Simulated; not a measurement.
**GeH3 (doublet): correlated methods under varied settings at distance Ge1–H3 = 1.657 Å**

What do other methods and options give for GeH3 (doublet) at this geometry, and how long do they take?

The runs use an electronic-structure code, Gaussian basis; the settings change from run to run.

20 further runs of the same task are left out: 13 that didn't finish, 7 set aside as unsound or not needed. Runs told in other sessions of the task aren't counted.

## 1. What is computed

The geometry derives from a PBE0/def2-TZVP stationary point (not a proven minimum). One bond is set to the value named and the two fragments are kept rigid. No spin-orbit coupling is included. 

4 atoms, charge 0, spin multiplicity 2.

Atoms are counted from 1 here; the program's logs count them from 0.

Bond lengths: Ge1–H2 1.539 Å, Ge1–H3 1.657 Å, Ge1–H4 1.539 Å. Angles: H2–Ge1–H3 111.2°, H2–Ge1–H4 111.2°, H3–Ge1–H4 111.2°.

## 2. CASSCF(7,5)/def2-SVP

File in.yaml:

```yaml
crystal:
  periodic: [false, false, false]
  atoms:
    - {symbol: Ge, position_ang: [0.000798, -0.001291, -0.019207]}
    - {symbol: H, position_ang: [1.465770, 0.015599, 0.452096]}
    - {symbol: H, position_ang: [-0.804888, 1.356488, 0.483739]}
    - {symbol: H, position_ang: [-0.718388, -1.279065, 0.448360]}
basis:
  gaussian: {orbitals: def2-SVP, point_charges: [{charge: -0.50, position_ang: [5.791, -0.521, 0.049]}]}
magnetization: {spin_polarized: false, initial_magnetization: 1}
hamiltonian: {pseudopotentials: {relativity: none}}
correlation: {active_space: {window: {electrons: 7, orbitals: 5}}}
```

Launch:

```bash
> dft run in.yaml --threads 1 --pin off --events-out ev --progress --plain --max-ram 2393MiB
```

What it wrote:

```text
Functional definition: HF
  name "HF"
  cite "Fock, Z. Phys. 61, 126 (1930) doi:10.1007/BF01340294"
  parent pbe
  exchange = exact_x
  correlation = 0
469 factors; integrals over basis functions are off by at most 1.4e-3 eV
mean field evaluation 1: about -56512.0612 eV, gradient 8.6e0 eV
mean field evaluation 2: about -56512.0621 eV, gradient 8.6e0 eV
mean field evaluation 4: about -56512.5569 eV, gradient 1.6e0 eV
mean field evaluation 8: about -56512.5654 eV, gradient 4.7e-4 eV
mean field -56512.56543492 eV, -2076.7984741408 hartree, gradient 2.2e-6 eV, S^2 0.750000; 0 other end points of the search recorded, 0 dependent functions left out
reference -56512.56543492 eV, -2076.7984741408 hartree; 18, 17 occupied and 29, 30 virtual orbitals, 469 factors
state -56513.01892772 eV, -2076.8151396938 hartree
Total energy: -56513.01892772 eV, -2076.8151396938 hartree
```

Run time: 2.2 s. Hardware: 1 thread of Arm Neoverse V2, shared host.

From the report: 50 determinants; active occupations 2.00, 2.00, 1.97, 1.00, 0.03.

## 3. CCSD/6-31G

File in.yaml:

```yaml
crystal:
  periodic: [false, false, false]
  atoms:
    - {symbol: Ge, position_ang: [0.000798, -0.001291, -0.019207]}
    - {symbol: H, position_ang: [1.465770, 0.015599, 0.452096]}
    - {symbol: H, position_ang: [-0.804888, 1.356488, 0.483739]}
    - {symbol: H, position_ang: [-0.718388, -1.279065, 0.448360]}
basis:
  gaussian: {orbitals: 6-31G, fitting: {mean_field: def2-universal-jkfit}}
magnetization: {spin_polarized: true, initial_magnetization: 1}
hamiltonian: {xc: {name: B3LYP}}
correlation: {method: ccsd, electrons: all}
```

The command is unchanged.

What it wrote:

```text
Functional definition: B3LYP
  name "B3LYP"
  cite "Stephens, Devlin, Chabalowski & Frisch, J. Phys. Chem. 98, 11623 (1994) doi:10.1021/j100096a001"
  cite "Becke, Phys. Rev. A 38, 3098 (1988) doi:10.1103/PhysRevA.38.3098"
  cite "Lee, Yang & Parr, Phys. Rev. B 37, 785 (1988) doi:10.1103/PhysRevB.37.785"
  cite "Vosko, Wilk & Nusair, Can. J. Phys. 58, 1200 (1980) doi:10.1139/p80-159"
  parameter a0 = 0.2
  parameter ax = 0.72
  parameter ac = 0.81
  exchange = (1 - a0 - ax)*slater_x + ax*b88_x + a0*exact_x
  correlation = (1 - ac)*vwn_rpa_c + ac*lyp_c
320 factors; integrals over basis functions are off by at most 1.1e-1 eV
mean field evaluation 1: about -56556.8587 eV, gradient 6.9e0 eV
mean field evaluation 2: about -56556.8588 eV, gradient 6.9e0 eV
mean field evaluation 4: about -56557.0348 eV, gradient 8.1e-1 eV
mean field evaluation 8: about -56557.0367 eV, gradient 1.3e-2 eV
mean field evaluation 16: about -56557.0367 eV, gradient 4.2e-6 eV
mean field -56557.03674648 eV, -2078.4327646969 hartree, gradient 4.2e-6 eV, S^2 0.750513; 0 other end points of the search recorded, 0 dependent functions left out
reference -56509.78629057 eV, -2076.6963424697 hartree; 18, 17 occupied and 17, 18 virtual orbitals, 320 factors
second order -7.23094130 eV of doubles, -0.25222642 eV of singles
cycle   1  -6.97376396 eV  change    5.0e-1 eV  update   6.1e-2
cycle   2  -7.28436672 eV  change   -3.1e-1 eV  update   2.2e-2
cycle   3  -7.30806497 eV  change   -2.4e-2 eV  update   9.6e-3
cycle   4  -7.30429182 eV  change    3.8e-3 eV  update   3.1e-3
cycle   5  -7.30781938 eV  change   -3.5e-3 eV  update   1.4e-3
cycle   6  -7.30795750 eV  change   -1.4e-4 eV  update   5.8e-4
cycle   7  -7.30757111 eV  change    3.9e-4 eV  update   1.6e-4
cycle   8  -7.30771774 eV  change   -1.5e-4 eV  update   5.8e-5
cycle   9  -7.30772055 eV  change   -2.8e-6 eV  update   1.9e-5
Total energy: -56517.09401113 eV, -2076.9648962467 hartree
```

It took 1.3 s on 1 thread of Arm Neoverse V2, shared host.

From the report: ⟨S²⟩ of the determinant 0.751 (pure doublet: 0.75); correlation -7.3077 eV; T1 0.010; largest double amplitude 0.05. The orbitals are Kohn-Sham ones, so correlation energy and T1 don't compare with those on Hartree-Fock orbitals.

## 4. CCSD(T)/def2-mTZVP

Edit in.yaml of step 3 so:

```diff
@@ -8,5 +8,6 @@
 basis:
-  gaussian: {orbitals: 6-31G, fitting: {mean_field: def2-universal-jkfit}}
+  gaussian: {orbitals: def2-mTZVP}
 magnetization: {spin_polarized: true, initial_magnetization: 1}
 hamiltonian: {xc: {name: B3LYP}}
-correlation: {method: ccsd, electrons: all}
+correlation: {method: ccsd_t, electrons: all}
+output: {forces: true}
```

The command is unchanged.

What it wrote:

```text
Functional definition: B3LYP
  name "B3LYP"
  cite "Stephens, Devlin, Chabalowski & Frisch, J. Phys. Chem. 98, 11623 (1994) doi:10.1021/j100096a001"
  cite "Becke, Phys. Rev. A 38, 3098 (1988) doi:10.1103/PhysRevA.38.3098"
  cite "Lee, Yang & Parr, Phys. Rev. B 37, 785 (1988) doi:10.1103/PhysRevB.37.785"
  cite "Vosko, Wilk & Nusair, Can. J. Phys. 58, 1200 (1980) doi:10.1139/p80-159"
  parameter a0 = 0.2
  parameter ax = 0.72
  parameter ac = 0.81
  exchange = (1 - a0 - ax)*slater_x + ax*b88_x + a0*exact_x
  correlation = (1 - ac)*vwn_rpa_c + ac*lyp_c
449 factors; integrals over basis functions are off by at most 5.4e-4 eV
mean field evaluation 1: about -56566.3723 eV, gradient 1.2e1 eV
mean field evaluation 2: about -56566.3700 eV, gradient 1.2e1 eV
mean field evaluation 4: about -56566.7449 eV, gradient 1.3e0 eV
mean field evaluation 8: about -56566.7498 eV, gradient 1.5e-2 eV
mean field evaluation 16: about -56566.7498 eV, gradient 3.1e-6 eV
mean field -56566.74984359 eV, -2078.7897144318 hartree, gradient 3.1e-6 eV, S^2 0.750901; 0 other end points of the search recorded, 0 dependent functions left out
reference -56519.03622910 eV, -2077.0362714409 hartree; 18, 17 occupied and 27, 28 virtual orbitals, 449 factors
second order -9.64452459 eV of doubles, -0.44676056 eV of singles
cycle   1  -8.94004251 eV  change     1.1e0 eV  update   8.5e-2
cycle   2  -9.46178438 eV  change   -5.2e-1 eV  update   3.1e-2
cycle   3  -9.51801045 eV  change   -5.6e-2 eV  update   1.1e-2
cycle   4  -9.50929485 eV  change    8.7e-3 eV  update   3.3e-3
cycle   5  -9.51167411 eV  change   -2.4e-3 eV  update   1.5e-3
cycle   6  -9.51160529 eV  change    6.9e-5 eV  update   5.9e-4
cycle   7  -9.51144268 eV  change    1.6e-4 eV  update   2.1e-4
cycle   8  -9.51158016 eV  change   -1.4e-4 eV  update   7.2e-5
cycle   9  -9.51158925 eV  change   -9.1e-6 eV  update   2.1e-5
cycle  10  -9.51157949 eV  change    9.8e-6 eV  update   8.8e-6
cycle  11  -9.51158964 eV  change   -1.0e-5 eV  update   3.9e-6
cycle  12  -9.51158294 eV  change    6.7e-6 eV  update   1.5e-6
perturbative correction -0.28558581 eV, -0.0104950851 hartree
the calculation of the forces begins
Total energy: -56528.83339786 eV, -2077.3963107519 hartree
Atom 0 at     0.000798    -0.001291    -0.019207 Å, force    -0.732001     1.234164     0.261795 eV/Å
Atom 1 at     1.465770     0.015599     0.452096 Å, force     0.158695     0.027397     0.066097 eV/Å
Atom 2 at    -0.804888     1.356488     0.483739 Å, force     0.673680    -1.135394    -0.393546 eV/Å
Atom 3 at    -0.718388    -1.279065     0.448360 Å, force    -0.100374    -0.126167     0.065654 eV/Å
Dipole moment:     0.018334    -0.030859    -0.025073 e Å
```

Wall time 23 s (1 thread of Arm Neoverse V2, shared host).

From the report: ⟨S²⟩ of the determinant 0.751 (pure doublet: 0.75); correlation -9.7972 eV; T1 0.009; largest double amplitude 0.04. The orbitals are Kohn-Sham ones, so correlation energy and T1 don't compare with those on Hartree-Fock orbitals.

## 5. The runs in one table

```tsv
level	correlated	functions	energy (eV)	time
CASSCF(7,5)/def2-SVP (beside a point charge)		47	-56513.0189	2.2 s
CCSD/6-31G (on B3LYP orbitals)	all	35	-56517.0940	1.3 s
CCSD(T)/def2-mTZVP (on B3LYP orbitals)	all	45	-56528.8334	23 s
```

## 6. Outcome

| quantity | value |
| --- | --- |
| runs | 3 |
| quickest | CCSD/6-31G (on B3LYP orbitals), 1.3 s |
| slowest | CCSD(T)/def2-mTZVP (on B3LYP orbitals), 23 s |

Total energies in different bases, with other cores or another treatment of relativity can't be set against each other. CCSD(T)/def2-mTZVP (on B3LYP orbitals) took 18 times as long as CCSD/6-31G (on B3LYP orbitals); the jobs differ in more than the method.
